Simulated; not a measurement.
# LaSi2Ir2: from the listed structure to its properties, part 3 of 3

The task, for LaSi2Ir2: find the equilibrium cell and compute bands, density of states and charges.

DFT r2SCAN, scalar-relativistic, plane waves, PAW. Earlier steps stand in the parts before.

## Step 4: Bands, states and charges

Input file input.yaml:

```yaml
crystal:
  lattice:
    - [-2.062819535, 2.062819535, 5.1860089951]
    - [2.062819535, -2.062819535, 5.1860089951]
    - [2.062819535, 2.062819535, -5.1860089951]
  atoms:
    - { symbol: La, position: [0.0, 0.0, 0.0] }
    - { symbol: Si, position: [0.3704563702, 0.3704563702, 0.0] }
    - { symbol: Si, position: [0.6295436298, 0.6295436298, 0.0] }
    - { symbol: Ir, position: [0.75, 0.25, 0.5] }
    - { symbol: Ir, position: [0.25, 0.75, 0.5] }
basis:
  ecutwfc: 500
kpoints:
  mp_grid: { grid: [12, 12, 12] }
  band_path:
    path:
      - [[0.0, 0.0, 0.0], [0.0, 0.0, 0.5], [0.25, 0.25, 0.25], [0.0, 0.5, 0.0], [0.0, 0.0, 0.0], [0.5, 0.5, -0.5], [0.2895545, 0.7104455, -0.2895545]]
      - [[-0.2895545, 0.2895545, 0.2895545], [0.0, 0.0, 0.0]]
      - [[0.0, 0.0, 0.5], [-0.07910901, 0.07910901, 0.5]]
      - [[0.5, 0.5, -0.07910901], [0.5, 0.5, -0.5]]
    npoints: 14
hamiltonian:
  xc: r2scan
scf:
  occupations: { method: gaussian, width: 0.1 }
  n_extra_bands: 12
output:
  forces: true
  stress: true
  eigenvalues: true
  populations: true
  dos: { projected: true, de: 0.02, nscf_kmesh: { grid: [18, 18, 18] } }
  bader: true
  write_density: true
  write_potential: true
  elf: true
  volumetric_format: npy
```

Started as:

```bash
dft run input.yaml --threads 2 --pin off --max-ram 5120MiB --backend cpu --events-out ev --progress --plain --runs-dir out
```

Output:

```text
Warning: RAYON_NUM_THREADS=2 ignored (pool sized by the plan → 2); use --threads N
La: projections on atomic orbitals take those of the free atom [Kr 4d10] 4f0 5s2 5p6 5d1 6s2, of charge +0.00 (hamiltonian.pseudopotentials.projection_atoms); the dataset's partial waves leave at most 1.9e-5 of an orbital's norm unspanned inside its sphere
scf.n_extra_bands = 12 over 27 filled bands (N_el = 53.0): the run solves 39 bands
Engine: dft, x86_64-unknown-linux-gnu
Pseudopotentials: kind: paw
Pseudopotential: La, paw, valence charge 11, recommended cutoff 500 eV (meta_gga), La.paw
Pseudopotential: Si, paw, valence charge 4, recommended cutoff 500 eV (meta_gga), Si.paw
Pseudopotential: Ir, paw, valence charge 17, recommended cutoff 500 eV (meta_gga), Ir.paw
Functional definition: r2SCAN
  parameter k0 = 0.174
  parameter k1 = 0.065
  parameter a1 = 4.9479
  exchange = r2scan_x(k0 = k0, k1 = k1, a1 = a1)
  correlation = r2scan_c
Crystal: 5 atoms, lattice volume = 88.271 Å³
Basis set: ecut = 500 eV, 2243 PW (Γ), exchange–correlation on 180×180×180 points (64 copies of the dense FFT grid, shifted against one another)
Bands: 39, of which v1, the nominal top of the filled ones, is band 27 counted from 1 (26 counted from 0)
Symmetry: 16 space group operations
Space group: I4/mmm (ITA 139), of the structure as read, at distance tolerance 4.5e-5 Å
k-points: 163 of 1728
Non-local potential: La, projectors of the file, l = 0: 3, l = 1: 2, l = 2: 2, l = 3: 3
Non-local potential: Si, projectors of the file, l = 0: 2, l = 1: 2, l = 2: 2
Non-local potential: Ir, projectors of the file, l = 0: 3, l = 1: 2, l = 2: 2, l = 3: 1
PAW form: soft (Blöchl's): semilocal exchange-correlation on the pseudo side does not see the compensation charge
PAW frozen core: La, regenerated for the run's functional (the file was generated under x = pbe(κ = 0.804, μ = 0.2195149727645171), c = pbe(β = 0.06672455060314922))
PAW frozen core: Si, regenerated for the run's functional (the file was generated under x = pbe(κ = 0.804, μ = 0.2195149727645171), c = pbe(β = 0.06672455060314922))
PAW frozen core: Ir, regenerated for the run's functional (the file was generated under x = pbe(κ = 0.804, μ = 0.2195149727645171), c = pbe(β = 0.06672455060314922))
PAW one-centre angular grid: La, 974 points (default); XC on 160 Gauss nodes
PAW one-centre angular grid: Si, 302 points (default); XC on 160 Gauss nodes
PAW one-centre angular grid: Ir, 590 points (default); XC on 160 Gauss nodes
Initial density: superposition of atomic densities (neutral atoms: chi_scale 0, normalization atom), corrected by the library's trained network
Initial wavefunctions: pseudopotential atomic-orbital guess
Functional: x = r2scan, c = r2scan; τ floored in thin density (d = 2e-4 eV/Å³)
SCF iter   1: F=—  HF=-31445.822148 eV  |F-HF|=—  |Δ(HF+E_count)|=         —  Δρ=1.41e-2  dr2=3.62e-1  dr2_τ=1.60e-1  ethr=1.77e-3  ⟨swp⟩=5.5  Hψ=25790  notcnv=0  defer=9
preconditioner: auto → Kerker (q_TF=auto, 2.506 Å⁻¹)  [metal: Δε(μ)=0.024 eV  Ē_g=9.760 eV  σ=0.100 eV  W_gap=0.13  n_scr=32 (ndim 8)  ℏωp=23.4 eV  f_vac=0.000  D(μ)=1.46/eV (n_scr^D=10)]
SCF iter   2: F=—  HF=-31445.884032 eV  |F-HF|=—  |Δ(HF+E_count)|=   6.19e-2  Δρ=5.23e-3  dr2=4.40e-2  dr2_τ=1.04e-2  ethr=6.83e-4  ⟨swp⟩=3.0  Hψ=11715  notcnv=0  defer=629
SCF iter   3: F=—  HF=-31445.881906 eV  |F-HF|=—  |Δ(HF+E_count)|=   2.13e-3  Δρ=2.39e-3  dr2=8.64e-3  dr2_τ=2.66e-4  ethr=8.31e-5  ⟨swp⟩=2.2  Hψ=7947  notcnv=0  defer=629
SCF iter   4: F=—  HF=-31445.881092 eV  |F-HF|=—  |Δ(HF+E_count)|=   8.14e-4  Δρ=5.19e-4  dr2=3.35e-4  dr2_τ=7.10e-6  ethr=1.63e-5  ⟨swp⟩=2.0  Hψ=9906  notcnv=0  defer=629
SCF iter   5: F=—  HF=-31445.881096 eV  |F-HF|=—  |Δ(HF+E_count)|=   4.49e-6  Δρ=1.07e-4  dr2=1.76e-5  dr2_τ=8.65e-7  ethr=6.31e-7  ⟨swp⟩=2.0  Hψ=8625  notcnv=0  defer=629
SCF iter   6: F=—  HF=-31445.881198 eV  |F-HF|=—  |Δ(HF+E_count)|=   1.02e-4  Δρ=2.67e-5  dr2=7.51e-7  dr2_τ=3.77e-8  ethr=3.32e-8  ⟨swp⟩=2.0  Hψ=9267  notcnv=0  defer=629
SCF iter   7: F=—  HF=-31445.881198 eV  |F-HF|=—  |Δ(HF+E_count)|=   1.42e-7  Δρ=6.34e-6  dr2=1.04e-7  dr2_τ=3.67e-9  ethr=1.89e-10  ⟨swp⟩=13.5  Hψ=45733  notcnv=0
SCF iter   8: F=-31445.881198 eV  HF=-31445.881198 eV  |F-HF|=1.02e-9  |Δ(HF+E_count)|=   3.81e-9  Δρ=1.89e-6  dr2=6.63e-9  dr2_τ=8.13e-11  ethr=1.89e-10  ⟨swp⟩=7.4  Hψ=33141  notcnv=0
SCF 1 converged in 8 iterations: F = -31445.881198 eV  dr2 = 6.63e-9
NSCF: frozen V_eff on 130 k-points
NSCF: frozen V_eff on 480 k-points
SCF converged after 8 iterations
Free energy (F): -31445.881198 eV
Harris-Foulkes:  -31445.881198 eV  (|F-HF|=1.02e-9)
Internal energy: -31445.873789 eV  (E = F + TS)
E sigma→0 (E₀):  -31445.877494 eV
Entropy (-TS):   -0.007409 eV (-1.482 meV/atom)
Fermi energy:    16.266233 eV
--- Per-component energies (eV) ---
  E_band       = -426.450176
  E_kinetic    = 1528.642143
  E_local      = -4356.953621  (includes V_loc(G=0)·N_el)
  E_nonlocal   = 289.530907
  E_hartree    = 1770.314516
  E_xc         = -750.957469
  E_vxc        = -934.726079  (∫ρ·V_xc dr)
  E_paw        = -24976.391622  (= ΣΔE_a)
  E_vpaw       = -547.915979  (= ΣTr[D̂ρ^β])
  E_aug_tail   = -0.000019  (compensation charges beyond the density's cutoff)
  E_vtau       = 54.345474  (kinetic-family band-sum trace: ∫τ·v_τ [+ j·A + Jᵃ·Aᵃ] dr)
  E_ewald      = -4949.340482
  E_core_change = -0.718141  (= ΣΔE_core)
  E_smearing   = -0.007409  (= −TS)
  E_closure    = 0.000000  (closes the sum)
  Σ components = -31445.881198   (vs F -31445.881198, Δ=0.00e0)
--- Forces (eV/Å), atoms counted from 1 ---
  atom   1  La    -0.00000000     0.00000000     0.00000000
  atom   2  Si     0.00000000    -0.00000000    -0.00478378
  atom   3  Si     0.00000000    -0.00000000     0.00478378
  atom   4  Ir     0.00000000     0.00000000     0.00000000
  atom   5  Ir     0.00000000     0.00000000     0.00000000
  max |Σ_I F_I| component: 3.47e-17 eV/Å
--- Stress (GPa, compression-positive) ---
        0.022394       0.000000       0.000000
        0.000000       0.022394       0.000000
        0.000000       0.000000       0.000996
  P = ⅓ Tr σ = 0.0153 GPa (0.153 kbar)
--- Band table (eV; the first three rows and the last of 163) ---
  k-point 0: bands = ["-78.2746", "-78.2557", "-34.7371", "-34.7371", "-34.5369", "-34.5369", "-34.4447", "-34.3991", "-17.2170", "-0.6687", "-0.5036", "-0.5036", "4.3090", "7.1831", "9.1917", "10.6527", "10.8768", "10.8768", "12.9636", "13.0989", "13.0989", "13.4418", "14.1088", "14.8022", "14.9186", "14.9186", "15.5207", "16.7624", "17.9416", "17.9416", "18.9518", "18.9886", "19.1260", "19.2881", "19.2881", "19.6594", "20.5136", "20.5136", "20.7012"]
  k-point 1: bands = ["-78.2740", "-78.2563", "-34.7389", "-34.7226", "-34.5523", "-34.5356", "-34.4431", "-34.4005", "-17.2132", "-0.6617", "-0.5516", "-0.5269", "4.4888", "7.2369", "9.3365", "10.5467", "10.9515", "10.9833", "12.4070", "12.6526", "13.5200", "13.6365", "14.0917", "14.6177", "14.6378", "14.9047", "15.5500", "16.9069", "17.4565", "18.0956", "18.9888", "19.0024", "19.1410", "19.2665", "19.2829", "19.4097", "20.4843", "20.6076", "21.0121"]
  k-point 2: bands = ["-78.2722", "-78.2581", "-34.7437", "-34.6827", "-34.5941", "-34.5319", "-34.4388", "-34.4046", "-17.2029", "-0.6625", "-0.6431", "-0.5899", "4.9695", "7.3793", "9.5538", "10.4127", "11.2188", "11.2862", "11.6983", "11.9350", "13.4996", "13.9484", "13.9486", "14.1721", "14.1894", "14.9443", "15.6346", "16.8095", "17.1125", "18.4328", "19.0202", "19.0794", "19.1601", "19.2099", "19.2507", "19.2612", "20.6643", "20.9018", "21.2933"]
  k-point 162: bands = ["-78.2746", "-78.2557", "-34.7371", "-34.7371", "-34.5369", "-34.5369", "-34.4449", "-34.3990", "-17.2122", "-0.8530", "-0.4888", "-0.4888", "5.4728", "6.0417", "9.6487", "10.5783", "10.5783", "10.6769", "11.6858", "12.4582", "12.8461", "12.8461", "14.8526", "15.8176", "15.8176", "15.9971", "16.7622", "17.8996", "18.4615", "18.6434", "18.7475", "18.7475", "19.1224", "19.1587", "19.5004", "19.5004", "20.1208", "20.3566", "20.3566"]
--- Löwdin populations: 5 sites ---
  site symbol       q [e]
     0     La     10.9219
     1     Si      4.1379
     2     Si      4.1379
     3     Ir     16.6525
     4     Ir     16.6525
  spilling = 0.009381 (of n_electrons = 53.000000)
--- Bader charges: 5 sites ---
  site symbol  charge [e]  shift [e]
     0     La      1.5787     0.0000
     1     Si      0.6782     0.0283
     2     Si      0.6782     0.0283
     3     Ir     -1.4676     0.0283
     4     Ir     -1.4675     0.0283
  estimated error of the sums over rays = 8.7e-4 e
```

Run time: 6 min. Hardware: 2 threads of Intel Xeon at 2.50GHz (Skylake/Cascade Lake), shared host; peak memory 1.6 GiB.

Per atom:

```csv
atom,Löwdin electrons,Bader charge (e),Bader volume (Å³)
La1,10.92,+1.58,19.8
Si2,4.14,+0.68,12.8
Si3,4.14,+0.68,12.8
Ir4,16.65,-1.47,21.4
Ir5,16.65,-1.47,21.4
```

The Löwdin counts miss 0.50 of the 53 electrons, which the atomic orbitals do not span, so they are no charges.

From bands.tsv, the levels nearest the Fermi level at the path's corners, in eV from the Fermi level:

| point | band 24 | band 25 | band 26 | band 27 | band 28 | band 29 | band 30 | band 31 |
| --- | --- | --- | --- | --- | --- | --- | --- | --- |
| Γ | -1.46 | -1.35 | -1.35 | -0.75 | 0.50 | 1.68 | 1.68 | 2.69 |
| X | -2.06 | -2.02 | -1.95 | -0.96 | 0.94 | 0.98 | 1.82 | 2.52 |
| P | -2.04 | -2.04 | -1.43 | -1.43 | 0.96 | 0.96 | 1.81 | 2.59 |
| N | -3.19 | -2.58 | -1.64 | 0.05 | 1.36 | 1.95 | 2.38 | 2.62 |
| Γ | -1.46 | -1.35 | -1.35 | -0.75 | 0.50 | 1.68 | 1.68 | 2.69 |
| M | -0.45 | -0.45 | -0.27 | 0.50 | 1.63 | 2.19 | 2.38 | 2.48 |
| S | -3.00 | -2.98 | -0.18 | 0.19 | 0.25 | 2.35 | 2.39 | 2.66 |
| S0 | -3.00 | -2.98 | -0.18 | 0.19 | 0.25 | 2.35 | 2.39 | 2.66 |
| Γ | -1.46 | -1.35 | -1.35 | -0.75 | 0.50 | 1.68 | 1.68 | 2.69 |
| X | -2.06 | -2.02 | -1.95 | -0.96 | 0.94 | 0.98 | 1.82 | 2.52 |
| R | -2.64 | -2.07 | -1.18 | -1.00 | 0.95 | 0.95 | 2.03 | 2.52 |
| G | -2.64 | -2.07 | -1.18 | -1.00 | 0.95 | 0.95 | 2.03 | 2.52 |
| M | -0.45 | -0.45 | -0.27 | 0.50 | 1.63 | 2.19 | 2.38 | 2.48 |

Counts of states by energy window (eV from the Fermi level), total and by projection:

| from | to | total | La 5d | La 4f | Si 3p | Ir 5d |
| --- | --- | --- | --- | --- | --- | --- |
| -8 | -7 | 0.23 | 0.02 | 0.00 | 0.07 | 0.08 |
| -7 | -6 | 2.11 | 0.11 | 0.01 | 0.70 | 0.87 |
| -6 | -5 | 3.50 | 0.16 | 0.01 | 0.96 | 2.04 |
| -5 | -4 | 5.56 | 0.30 | 0.03 | 1.22 | 3.63 |
| -4 | -3 | 4.55 | 0.28 | 0.03 | 0.78 | 3.14 |
| -3 | -2 | 4.93 | 0.23 | 0.04 | 0.51 | 3.85 |
| -2 | -1 | 2.36 | 0.40 | 0.03 | 0.47 | 1.22 |
| -1 | 0 | 1.75 | 0.49 | 0.06 | 0.39 | 0.53 |
| 0 | 1 | 2.30 | 0.63 | 0.12 | 0.41 | 0.94 |
| 1 | 2 | 2.72 | 0.57 | 0.44 | 0.48 | 0.96 |
| 2 | 3 | 10.99 | 0.72 | 8.98 | 0.36 | 0.43 |

The solved bands begin to run out at 3.7 eV, so nothing above is shown.

Below -8 eV lie 28 or so more states.

Axes a, b and c in the maps are those of this run's conventional cell (a, b, c = 4.126, 4.126, 10.372 Å).

Density in a lattice plane of the grid's cell (edges 4.13 and 10.37 Å, at 0.000 of the third edge), which holds La and Si and Ir.

Ten even steps from ' ' (0.07 e/Å³) to '@' (8.89 e/Å³):
```
....              ..
                    
                    
        ==**==      
      ::%%@@%%::    
      ..==**==..    
                    
                    
                    
                    
                    
                    
                    
      ..==**==..    
      ::%%@@%%::    
        ==**==      
                    
                    
....              ..
......          ....
```
Columns run along the first of these edges and rows up along the second, over one cell in 10 and 20 even steps from the bottom left corner. Atoms in the plane (fractional): La at (0.00, 0.00), Si at (0.00, 0.37), Si at (0.00, 0.63), Ir at (0.50, 0.75), Ir at (0.50, 0.25).

ELF in the same plane.

Values, 12 rows by 6 columns:
```
0.83 0.61 0.17 0.40 0.17 0.61
0.05 0.19 0.34 0.43 0.34 0.19
0.31 0.35 0.63 0.28 0.63 0.35
0.18 0.62 0.40 0.43 0.40 0.62
0.41 0.61 0.53 0.40 0.53 0.61
0.84 0.65 0.21 0.10 0.21 0.65
0.41 0.61 0.53 0.40 0.53 0.61
0.18 0.62 0.40 0.43 0.40 0.62
0.31 0.35 0.63 0.28 0.63 0.35
0.05 0.19 0.34 0.43 0.34 0.19
0.83 0.61 0.17 0.40 0.17 0.61
0.02 0.80 0.24 0.10 0.24 0.80
```
Columns run along the first of these edges and rows up along the second, over one cell in 6 and 12 even steps from the bottom left corner. Atoms in the plane (fractional): La at (0.00, 0.00), Si at (0.00, 0.37), Si at (0.00, 0.63), Ir at (0.50, 0.75), Ir at (0.50, 0.25).

Both are smooth fields of the valence electrons: close to the nuclei they are not physical.

The highest ELF values outside the cores: 0.85 on the Si–Si line, 1.1 Å from Si; 0.70 beside Si, off the lines to its neighbours, 1.0 Å from Si.

## Step 5: Results

This closing draws on all 3 parts. Changes of volume or cell count from the first structure of part 1.

| quantity | value |
| --- | --- |
| relaxed cell (conventional) | a = 4.126 Å, b = 4.126 Å, c = 10.372 Å, α = 90.00°, β = 90.00°, γ = 90.00° |
| space group (0.01 Å) | I4/mmm (No. 139) |
| volume | 17.65 Å³/atom |
| gap | none (metal) |
| states at the Fermi level | 1.48 per eV per cell |
| Bader charges | La +1.58, Si +0.68, Ir -1.47 e |

The relaxed volume is 2.8 % larger than at the start. Measured lattice constant a of LaSi2Ir2: 4.1111 Å (300 K; powder; “Superconductivity in the YIr2Si2 and LaIr2Si2 Polymorphs”, 2012, arxiv:1205.6667). This calculation gives 4.126 Å (+0.4 %). Measured lattice constant c of LaSi2Ir2: 10.3001 Å (300 K; powder; “Superconductivity in the YIr2Si2 and LaIr2Si2 Polymorphs”, 2012, arxiv:1205.6667). This calculation gives 10.372 Å (+0.7 %). That is the cell relaxed with r2SCAN, without thermal expansion or zero-point motion. Bands cross the Fermi level: a metal at this level of theory. Of the projected weight within 0.25 eV of the Fermi level, the largest part is La 5d (34 %) and Ir 5d (30 %). Charge transfer between the atoms is strong (Bader charges up to 1.6 e). These runs have no spin-orbit coupling; with Ir, La it would split and shift bands.
